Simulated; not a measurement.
# H on a SiC(100) slab cut from the P6_3mc phase: a line through a two-coordinate scan, part 3 of 4

Aim: follow the energy of H on a SiC(100) slab cut from the P6_3mc phase (8 atoms of substrate and one adsorbate in a 1 × 1 cell) along one coordinate, position of H9 along the second surface vector, from above C8, with the other held at position of H9 along the first surface vector, from above C8 = 0.500.

DFT PBE, scalar-relativistic, plane waves, PAW. The steps go on from the part before.

## (5) Grid point (3/6, 2/6) of the map's two axes

The input, input.yaml:

```yaml
crystal:
  lattice:
    - [3.0920147307, 0.0, 0.0]
    - [0.0, 5.073820934, 0.0]
    - [0.0, 0.0, 18.9686857191]
  atoms:
    - { symbol: Si, position: [0.0, 0.9954360513, 0.2108738612] }
    - { symbol: C, position: [0.0, 0.6195639487, 0.2108738612] }
    - { symbol: Si, position: [0.5, 0.4954360513, 0.2579297186] }
    - { symbol: C, position: [0.5, 0.1195639487, 0.2579297186] }
    - { symbol: Si, position: [0.5, 0.9936728499, 0.3565277206] }
    - { symbol: C, position: [0.5, 0.6250367811, 0.356900539] }
    - { symbol: Si, position: [0.0, 0.4650509319, 0.3853429995] }
    - { symbol: C, position: [0.0, 0.1238202602, 0.393737649] }
    - { symbol: H, position: [0.5, 0.4571535936, 0.4149151436], spin: 1.0 }
basis:
  ecutwfc: 420
kpoints:
  mp_grid: { grid: [9, 5, 1] }
hamiltonian:
  xc: pbe
  pseudopotentials: { kind: paw, paw: { folder: soft_1 } }
scf:
  occupations: { method: gaussian, width: 0.05 }
output:
  forces: true
  eigenvalues: true
  populations: true
magnetization:
  spin_polarized: true
relax:
  adjacent_minimum: "off"
  f_tol: 0.025
  max_steps: 16
  constraints: [{ sites: [0, 1, 2, 3, 4, 5, 6, 7] }, { sites: [8], fix: xy }]
efield:
  axis: 3
  dipole_correction: true
  ramp_width: 0.04
```

Run with:

```sh
$ dft run input.yaml --threads 2 --pin off --max-ram 6144MiB --backend cpu --events-out ev --progress --plain --runs-dir out
```

Standard output, shortened:

```text
[...]
relax step   8: F+E_penalty+E_count = -3557.38703184 eV  Δ(F+E_penalty+E_count) = -3.403e-8 eV  max|allowed force component| = 2.337e-2 eV/Å  Δτ_max = 0.0000 Å  (3 SCF iters, accepted)
SCF converged after 3 iterations
[...]
    - { symbol: H, position: [0.5, 0.4571535936, 0.4701877744732308] }
--- Löwdin populations: 9 sites ---
  site symbol       q [e]    m [muB]
     0     Si      3.1206     0.0360
     1      C      4.8040     0.0836
     2     Si      3.0368     0.0075
     3      C      4.8785     0.0288
     4     Si      2.9408     0.0013
     5      C      4.9109     0.1059
     6     Si      3.0061    -0.0819
     7      C      4.8471     0.2312
     8      H      1.0359     0.5699
  spilling = 0.012705 (of n_electrons = 33.000000)
```

It took 42 s on 2 threads of AMD EPYC 9R45 (Zen 5), shared host; peak memory 0.65 GiB.

The relaxation lowered the energy by 1.149 eV over 8 steps; the largest move was 1.05 Å.

This gives gap on the mesh 0.24 eV (a mesh can miss band crossings, so it may be none); dipole along +c -0.053 e·Å per cell.

## (6) Grid point (3/6, 3/6) of the map's two axes

input.yaml, as its differences from that of step 5:

```diff
@@ -14,3 +14,3 @@
     - { symbol: C, position: [0.0, 0.1238202602, 0.393737649] }
-    - { symbol: H, position: [0.5, 0.4571535936, 0.4149151436], spin: 1.0 }
+    - { symbol: H, position: [0.5, 0.6238202602, 0.4499528341], spin: 1.0 }
 basis:
```

Run with:

```sh
$ dft run input.yaml --threads 2 --pin off --max-ram 6144MiB --backend cpu --events-out ev --progress --plain --runs-dir out
```

Standard output:

```text
Warning: RAYON_NUM_THREADS=2 ignored (pool sized by the plan → 2); use --threads N
[... 10 set-up lines as earlier in the session ...]
Crystal: 9 atoms, lattice volume = 297.587 Å³
Basis set: ecut = 420 eV, 5805 PW (Γ), exchange–correlation on 48×72×256 points (8 copies of the dense FFT grid, shifted against one another)
Bands: 26, of which v1, the nominal top of the filled ones, is band 17 counted from 1 (16 counted from 0)
[... 1 set-up line as earlier in the session ...]
k-points: 15 of 45 (time reversal used)
[... 7 set-up lines as earlier in the session ...]
Starting moments: Σ|m| = 1 μB on 1 of 9 sites
[... 2 set-up lines as earlier in the session ...]
SCF iter   1: F=—  HF=-3565.749912 eV  |F-HF|=—  |Δ(HF+E_count)|=         —  Δρ=4.30e-2 (↑4.30e-2 ↓4.11e-2)  dr2=3.20e1  dr2_m=3.57e-2  M=1.000 μB ∫|m|=1.007 μB  β_m=0.30  ethr=3.10e-3  p=-0.000 e·Å  D=-1.16e-7 V/Å  ΔV_dip=0.00 eV  dr2_dipole=5.74e-2  V_vac-E_F(+/−)=7.12/7.12 eV  ⟨swp⟩=9.4  Hψ=6104  notcnv=0  defer=17
efield: sawtooth ramp at fractional position 0.8104 (placed from the atoms, in the widest stretch of the axis that holds none; the zero of the levels goes with the place), width 0.0400; the density the first Hamiltonian is built on has a dipole p = -0.000 e·Å; the dipole correction subtracts the counter field D = -1.16e-7 V/Å, which shifts the + side's vacuum level by +0.00 eV against the − side's; the planar-averaged density in the ramp window peaks in size at 4.1e-7 e/Å³
preconditioner: auto → Resta (q_TF=auto, 1.891 Å⁻¹)  ε∞=2.1  [insulator: Δε(μ)=1.052 eV  Ē_g=11.894 eV  σ=0.050 eV  W_gap=1.00  n_scr=28 (ndim 8)  ℏωp=12.4 eV  f_vac=0.581  D(μ)=0.00/eV (n_scr^D=0)  ε∞_Penn≈2.1  vacuum switching on, ρ_ref=1.0e-2 e/Å³]
spin=Collinear: Resta preconditioning applied to the charge; magnetization (m = ρ↑ − ρ↓) channel mixes plain (no charge-response kernel on spin).
SCF iter   2: F=—  HF=-3558.012643 eV  |F-HF|=—  |Δ(HF+E_count)|=    7.74e0  Δρ=1.75e-2 (↑1.75e-2 ↓1.66e-2)  dr2=4.18e0  dr2_m=2.70e-2  M=1.000 μB ∫|m|=1.023 μB  β_m=0.30  ethr=3.10e-3  p=-0.067 e·Å  D=-4.10e-2 V/Å  ΔV_dip=0.78 eV  dr2_dipole=2.88e-2  V_vac-E_F(+/−)=6.54/5.76 eV  ⟨swp⟩=5.3  Hψ=2459  notcnv=0  defer=114  κ⁻¹=1.0e0(r=1)
SCF iter   3: F=—  HF=-3557.099929 eV  |F-HF|=—  |Δ(HF+E_count)|=   9.13e-1  Δρ=9.66e-3 (↑8.99e-3 ↓9.66e-3)  dr2=6.78e-1  dr2_m=2.53e-2  M=1.000 μB ∫|m|=1.033 μB  β_m=0.30  ethr=3.10e-3  p=-0.006 e·Å  D=-3.43e-3 V/Å  ΔV_dip=0.07 eV  dr2_dipole=2.42e-2  V_vac-E_F(+/−)=5.51/5.44 eV  ⟨swp⟩=3.1  Hψ=1699  notcnv=0  defer=126  κ⁻¹=5.3e-2(r=2)
SCF iter   4: F=—  HF=-3557.064711 eV  |F-HF|=—  |Δ(HF+E_count)|=   3.52e-2  Δρ=6.65e-3 (↑6.17e-3 ↓6.65e-3)  dr2=3.21e-1  dr2_m=1.79e-2  M=1.000 μB ∫|m|=1.043 μB  β_m=0.30  ethr=2.06e-3  p=-0.049 e·Å  D=-3.01e-2 V/Å  ΔV_dip=0.57 eV  dr2_dipole=2.21e-2  V_vac-E_F(+/−)=5.67/5.10 eV  ⟨swp⟩=2.2  Hψ=892  notcnv=0  defer=127  κ⁻¹=1.6e-2(r=3)
SCF iter   5: F=—  HF=-3557.055979 eV  |F-HF|=—  |Δ(HF+E_count)|=   8.73e-3  Δρ=3.80e-3 (↑2.93e-3 ↓3.80e-3)  dr2=8.79e-2  dr2_m=1.39e-2  M=1.000 μB ∫|m|=1.041 μB  β_m=0.30  ethr=9.74e-4  p=-0.020 e·Å  D=-1.23e-2 V/Å  ΔV_dip=0.23 eV  dr2_dipole=1.55e-2  V_vac-E_F(+/−)=5.36/5.13 eV  ⟨swp⟩=3.3  Hψ=1296  notcnv=0  defer=126  κ⁻¹=3.3e-3(r=4)
SCF iter   6: F=—  HF=-3557.068007 eV  |F-HF|=—  |Δ(HF+E_count)|=   1.20e-2  Δρ=2.38e-3 (↑2.25e-3 ↓2.38e-3)  dr2=1.97e-2  dr2_m=1.01e-2  M=1.000 μB ∫|m|=1.054 μB  β_m=0.30  ethr=2.66e-4  p=-0.045 e·Å  D=-2.75e-2 V/Å  ΔV_dip=0.52 eV  dr2_dipole=2.47e-3  V_vac-E_F(+/−)=5.43/4.91 eV  ⟨swp⟩=3.5  Hψ=1269  notcnv=0  defer=126  κ⁻¹=1.0e-3(r=5)
SCF iter   7: F=—  HF=-3557.078486 eV  |F-HF|=—  |Δ(HF+E_count)|=   1.05e-2  Δρ=1.73e-3 (↑1.55e-3 ↓1.73e-3)  dr2=5.23e-3  dr2_m=6.69e-3  M=1.000 μB ∫|m|=1.056 μB  β_m=0.30  ethr=5.97e-5  p=-0.037 e·Å  D=-2.26e-2 V/Å  ΔV_dip=0.43 eV  dr2_dipole=1.01e-3  V_vac-E_F(+/−)=5.38/4.95 eV  ⟨swp⟩=2.7  Hψ=1244  notcnv=0  defer=126  κ⁻¹=1.0e-4(r=6)
SCF iter   8: F=—  HF=-3557.085303 eV  |F-HF|=—  |Δ(HF+E_count)|=   6.82e-3  Δρ=1.38e-3 (↑1.38e-3 ↓1.28e-3)  dr2=1.33e-3  dr2_m=4.69e-3  M=1.000 μB ∫|m|=1.065 μB  β_m=0.30  ethr=1.59e-5  p=-0.044 e·Å  D=-2.67e-2 V/Å  ΔV_dip=0.51 eV  dr2_dipole=1.85e-4  V_vac-E_F(+/−)=5.41/4.90 eV  ⟨swp⟩=2.4  Hψ=1169  notcnv=0  defer=126  κ⁻¹=8.2e-6(r=7)
SCF iter   9: F=—  HF=-3557.089847 eV  |F-HF|=—  |Δ(HF+E_count)|=   4.54e-3  Δρ=1.10e-3 (↑1.10e-3 ↓1.05e-3)  dr2=2.51e-4  dr2_m=3.13e-3  M=1.000 μB ∫|m|=1.069 μB  β_m=1.20  ethr=4.02e-6  p=-0.044 e·Å  D=-2.66e-2 V/Å  ΔV_dip=0.50 eV  dr2_dipole=1.67e-5  V_vac-E_F(+/−)=5.42/4.91 eV  ⟨swp⟩=2.1  Hψ=1041  notcnv=0  defer=126
Mixer restart at iter 9: flushing history
spin-set hold released at iteration 9 (site moments contracting): the magnetisation degrees of freedom join the quasi-Newton model from the next iteration; the mixer history was flushed
SCF iter  10: F=—  HF=-3557.098475 eV  |F-HF|=—  |Δ(HF+E_count)|=   8.63e-3  Δρ=4.89e-4 (↑4.89e-4 ↓4.33e-4)  dr2=1.39e-3  dr2_m=4.19e-4  M=1.000 μB ∫|m|=1.090 μB  β_m=1.20  ethr=7.61e-7  p=-0.043 e·Å  D=-2.59e-2 V/Å  ΔV_dip=0.49 eV  dr2_dipole=6.95e-5  V_vac-E_F(+/−)=5.40/4.91 eV  ⟨swp⟩=3.7  Hψ=1901  notcnv=0  defer=126  κ⁻¹=1.0e0(r=1)
density mixer auto → broyden: gapped, with many states about μ (density of states about μ 0.65 of a free-electron gas's, 28 screened modes)
SCF iter  11: F=—  HF=-3557.099568 eV  |F-HF|=—  |Δ(HF+E_count)|=   1.09e-3  Δρ=4.00e-4 (↑4.00e-4 ↓2.51e-4)  dr2=1.02e-3  dr2_m=1.68e-4  M=1.000 μB ∫|m|=1.100 μB  β_m=1.20  ethr=7.61e-7  p=-0.044 e·Å  D=-2.70e-2 V/Å  ΔV_dip=0.51 eV  dr2_dipole=7.94e-5  V_vac-E_F(+/−)=5.41/4.90 eV  ⟨swp⟩=2.7  Hψ=1329  notcnv=0  defer=126  κ⁻¹=3.4e-1(r=2)
SCF iter  12: F=—  HF=-3557.099960 eV  |F-HF|=—  |Δ(HF+E_count)|=   3.92e-4  Δρ=2.48e-4 (↑2.48e-4 ↓1.98e-4)  dr2=4.44e-4  dr2_m=5.15e-5  M=1.000 μB ∫|m|=1.106 μB  β_m=1.20  ethr=7.61e-7  p=-0.043 e·Å  D=-2.60e-2 V/Å  ΔV_dip=0.49 eV  dr2_dipole=3.16e-5  V_vac-E_F(+/−)=5.41/4.91 eV  ⟨swp⟩=2.1  Hψ=1118  notcnv=0  defer=126  κ⁻¹=8.5e-2(r=3)
SCF iter  13: F=—  HF=-3557.100213 eV  |F-HF|=—  |Δ(HF+E_count)|=   2.53e-4  Δρ=1.15e-4 (↑1.15e-4 ↓1.11e-4)  dr2=1.05e-4  dr2_m=1.18e-6  M=1.000 μB ∫|m|=1.116 μB  β_m=1.20  ethr=7.61e-7  p=-0.043 e·Å  D=-2.64e-2 V/Å  ΔV_dip=0.50 eV  dr2_dipole=4.88e-8  V_vac-E_F(+/−)=5.41/4.91 eV  ⟨swp⟩=2.2  Hψ=1190  notcnv=0  defer=124  κ⁻¹=5.8e-3(r=4)
SCF iter  14: F=—  HF=-3557.100275 eV  |F-HF|=—  |Δ(HF+E_count)|=   6.19e-5  Δρ=3.52e-5 (↑3.52e-5 ↓3.09e-5)  dr2=1.31e-5  dr2_m=1.57e-6  M=1.000 μB ∫|m|=1.118 μB  β_m=1.20  ethr=4.73e-8  p=-0.044 e·Å  D=-2.65e-2 V/Å  ΔV_dip=0.50 eV  dr2_dipole=3.39e-6  V_vac-E_F(+/−)=5.41/4.91 eV  ⟨swp⟩=17.4  Hψ=6677  notcnv=0  κ⁻¹=6.8e-4(r=5)
SCF iter  15: F=—  HF=-3557.100283 eV  |F-HF|=—  |Δ(HF+E_count)|=   8.35e-6  Δρ=1.54e-5 (↑1.54e-5 ↓1.26e-5)  dr2=1.52e-6  dr2_m=1.51e-7  M=1.000 μB ∫|m|=1.117 μB  β_m=1.20  ethr=3.97e-8  p=-0.044 e·Å  D=-2.66e-2 V/Å  ΔV_dip=0.51 eV  dr2_dipole=6.08e-8  V_vac-E_F(+/−)=5.41/4.91 eV  ⟨swp⟩=11.0  Hψ=3913  notcnv=0  κ⁻¹=5.1e-4(r=6)
SCF iter  16: F=-3557.100285 eV  HF=-3557.100285 eV  |F-HF|=1.63e-7  |Δ(HF+E_count)|=   1.83e-6  Δρ=6.30e-6 (↑6.30e-6 ↓5.95e-6)  dr2=3.33e-7  dr2_m=5.13e-9  M=1.000 μB ∫|m|=1.116 μB  ethr=4.62e-9  p=-0.044 e·Å  D=-2.67e-2 V/Å  ΔV_dip=0.51 eV  dr2_dipole=3.64e-10  V_vac-E_F(+/−)=5.41/4.91 eV  ⟨swp⟩=10.7  Hψ=3560  notcnv=0
SCF 1 converged in 16 iterations: F = -3557.100285 eV  dr2 = 3.33e-7
relax step   1: F+E_penalty+E_count = -3557.10028486 eV  Δ(F+E_penalty+E_count) = +0.000e0 eV  max|allowed force component| = 5.133e-1 eV/Å  Δτ_max = 0.0000 Å  (16 SCF iters, dr2 threshold 1.56e-5 eV, accepted)
[... 19 lines left out ...]
relax step   2: F+E_penalty+E_count = -3557.16019021 eV  Δ(F+E_penalty+E_count) = -5.991e-2 eV  max|allowed force component| = 3.880e-1 eV/Å  Δτ_max = 0.1304 Å  (8 SCF iters, dr2 threshold 1.65e-5 eV, accepted)
[... 16 lines left out ...]
relax step   3: F+E_penalty+E_count = -3557.21282870 eV  Δ(F+E_penalty+E_count) = -5.264e-2 eV  max|allowed force component| = 1.600e-1 eV/Å  Δτ_max = 0.1950 Å  (9 SCF iters, dr2 threshold 9.41e-6 eV, accepted)
[... 16 lines left out ...]
relax step   4: F+E_penalty+E_count = -3557.22771326 eV  Δ(F+E_penalty+E_count) = -1.488e-2 eV  max|allowed force component| = 1.030e-2 eV/Å  Δτ_max = 0.1891 Å  (9 SCF iters, dr2 threshold 4.36e-6 eV, accepted)
[... 10 lines left out ...]
relax step   5: F+E_penalty+E_count = -3557.22771329 eV  Δ(F+E_penalty+E_count) = -3.077e-8 eV  max|allowed force component| = 1.027e-2 eV/Å  Δτ_max = 0.0000 Å  (3 SCF iters, accepted)
SCF converged after 3 iterations
Stability not checked: this state was not tested for a lower state beside it, because the mixer in use, unlike msr1, does not test its closes by its own steps (another_mixer; see scf.mixing.algorithm and scf.lower_state_search)
Magnetization: 0.9999 μB (17.0000 up, 16.0000 down)
Absolute magnetization: 1.0864 μB (∫|ρ↑−ρ↓|, with the PAW one-centre terms)
Spin contamination: 0.0134 ħ² per cell (⟨S²⟩ above its minimum at these occupations)
Per-site moments (μB) at R_I (Å): [(0.01572702206909139, 0.7808684023344011), (0.01716320923752956, 0.7808684023344012), (0.009390708280826944, 0.7808684023344012), (0.009563887534407567, 0.7808684023344011), (0.001498867375029971, 0.752106461858879), (0.07259857833838082, 0.7538867749582217), (-0.004420132981716182, 0.7171933411593842), (0.03532911532708085, 0.7171933411593842), (0.5584964058071065, 0.9403131449967139)]
Free energy (F): -3557.227713 eV
Harris-Foulkes:  -3557.227713 eV  (|F-HF|=3.05e-8)
Internal energy: -3557.227283 eV  (E = F + TS)
E sigma→0 (E₀):  -3557.227498 eV
Entropy (-TS):   -0.000430 eV (-0.048 meV/atom)
Fermi energy:    -0.933797 eV
Dipole field:    D = -0.029660 V/Å  (p = -0.048777 e·Å, saw-weighted, corrected)
Work function:   Φ+ = 5.5665 eV   Φ− = 5.0039 eV
Levels:          The Fermi level and band energies are counted from a zero that moves with the ramp; work functions are not
--- Per-component energies (eV) ---
  E_band       = -228.002214
  E_kinetic    = 529.860539
  E_local      = -10698.393989  (includes V_loc(G=0)·N_el)
  E_nonlocal   = 182.826581
  E_hartree    = 5115.567542
  E_xc         = -424.181161
  E_vxc        = -436.185312  (∫ρ·V_xc dr)
  E_paw        = -2445.842543  (= ΣΔE_a)
  E_vpaw       = -36.851486  (= ΣTr[D̂ρ^β])
  E_aug_tail   = -0.000525  (compensation charges beyond the density's cutoff)
  E_efield     = 0.000723  (sawtooth field / dipole correction)
  E_vefield    = -0.395810  (∫n·V_field dr)
  E_ewald      = 4182.935551
  E_smearing   = -0.000430  (= −TS)
  E_closure    = -0.000000  (closes the sum)
  Σ components = -3557.227713   (vs F -3557.227713, Δ=0.00e0)
--- Forces (eV/Å), atoms counted from 1 ---
  atom   1  Si     0.00000000    -2.16029302     2.13679161
  atom   2  C      0.00000000     1.23593924     1.41727610
  atom   3  Si     0.00000000     0.72953212    -2.60503347
  atom   4  C      0.00000000     0.22173121    -1.07350265
  atom   5  Si     0.00000000    -0.04894267     0.13585005
  atom   6  C      0.00000000     0.04378675    -0.84205077
  atom   7  Si     0.00000000     0.31835344     1.03120329
  atom   8  C      0.00000000    -0.12429771    -0.21088118
  atom   9  H      0.00000000    -0.21582315     0.01026985
  max |Σ_I F_I| component: 7.72e-5 eV/Å
--- Band table (eV; the first three rows and the last of 30) ---
  k-point 0 ↑: bands = ["-16.3864", "-14.4045", "-12.8439", "-11.2617", "-9.6537", "-8.8673", "-7.1051", "-5.7071", "-4.7036", "-4.2698", "-3.2870", "-3.1719", "-2.5355", "-2.4023", "-1.9800", "-1.3007", "-1.1280", "0.3356", "2.0010", "2.3029", "3.0963", "3.7511", "4.2410", "4.7448", "5.2359", "5.3178"]
[... 3 lines left out ...]
--- Relaxed structure (5 steps of the walk, 5 accepted, 0 SCFs on fresh bases) ---
  F+E_penalty+E_count = -3557.22771329 eV   max|allowed force component| = 1.027e-2 eV/Å
  atoms:
    - { symbol: Si, position: [0.0, 0.9954360513000001, 0.2108738612] }
    - { symbol: C, position: [0.0, 0.6195639487, 0.2108738612] }
    - { symbol: Si, position: [0.5, 0.4954360513, 0.2579297186] }
    - { symbol: C, position: [0.5, 0.11956394870000002, 0.2579297186] }
    - { symbol: Si, position: [0.5, 0.9936728499000002, 0.3565277206] }
    - { symbol: C, position: [0.5, 0.6250367811, 0.356900539] }
    - { symbol: Si, position: [0.0, 0.4650509319000001, 0.3853429995] }
    - { symbol: C, position: [0.0, 0.12382026020000002, 0.393737649] }
    - { symbol: H, position: [0.5, 0.6238202602000001, 0.4770743188438528] }
--- Löwdin populations: 9 sites ---
  site symbol       q [e]    m [muB]
     0     Si      3.1135     0.0863
     1      C      4.8087     0.0281
     2     Si      3.0404     0.0190
     3      C      4.8821     0.0103
     4     Si      2.9380    -0.0001
     5      C      4.9136     0.0951
     6     Si      2.9937    -0.0593
     7      C      4.8827     0.0725
     8      H      1.0151     0.7352
  spilling = 0.012491 (of n_electrons = 33.000000)
```

Wall time 25 s (2 threads of AMD EPYC 9R45 (Zen 5), shared host); peak memory 0.64 GiB.

Step by step:

```csv
step,E - E(step 1) (eV/cell),largest force component (eV/Å)
1,0.0000,0.5133
2,-0.0599,0.3880
3,-0.1125,0.1600
4,-0.1274,0.0103
5,-0.1274,0.0103
```

Step 1 is the start.

This gives work function 5.57 eV (top face), 5.00 eV (bottom face); gap on the mesh 0.09 eV, too small against the smearing to count; dipole along +c -0.049 e·Å per cell.

## (7) Grid point (3/6, 4/6) of the map's two axes

input.yaml, as its differences from that of step 6:

```diff
@@ -14,3 +14,3 @@
     - { symbol: C, position: [0.0, 0.1238202602, 0.393737649] }
-    - { symbol: H, position: [0.5, 0.6238202602, 0.4499528341], spin: 1.0 }
+    - { symbol: H, position: [0.5, 0.7904869269, 0.4506735915], spin: 1.0 }
 basis:
```

Run with:

```sh
$ dft run input.yaml --threads 2 --pin off --max-ram 6144MiB --backend cpu --events-out ev --progress --plain --runs-dir out
```

Standard output, shortened:

```text
[...]
relax step   7: F+E_penalty+E_count = -3557.15971743 eV  Δ(F+E_penalty+E_count) = -6.783e-4 eV  max|allowed force component| = 5.204e-3 eV/Å  Δτ_max = 0.0579 Å  (8 SCF iters, accepted)
SCF converged after 8 iterations
[...]
    - { symbol: H, position: [0.5, 0.7904869269000001, 0.4927580509347906] }
--- Löwdin populations: 9 sites ---
  site symbol       q [e]    m [muB]
     0     Si      3.1108     0.0445
     1      C      4.8174    -0.0023
     2     Si      3.0293     0.0080
     3      C      4.8852     0.0014
     4     Si      2.9494    -0.0032
     5      C      4.9265     0.0257
     6     Si      2.9785    -0.0044
     7      C      4.8962     0.0284
     8      H      1.0033     0.8937
  spilling = 0.012224 (of n_electrons = 33.000000)
```

Run time: 31 s. Hardware: 2 threads of AMD EPYC 9R45 (Zen 5), shared host; peak memory 0.64 GiB.

The relaxation lowered the energy by 0.166 eV over 7 steps; the largest move was 0.80 Å.

From the log: gap on the mesh 0.51 eV (a mesh can miss band crossings, so it may be none); dipole along +c -0.011 e·Å per cell.

(Part 3 of 4 ends here.)
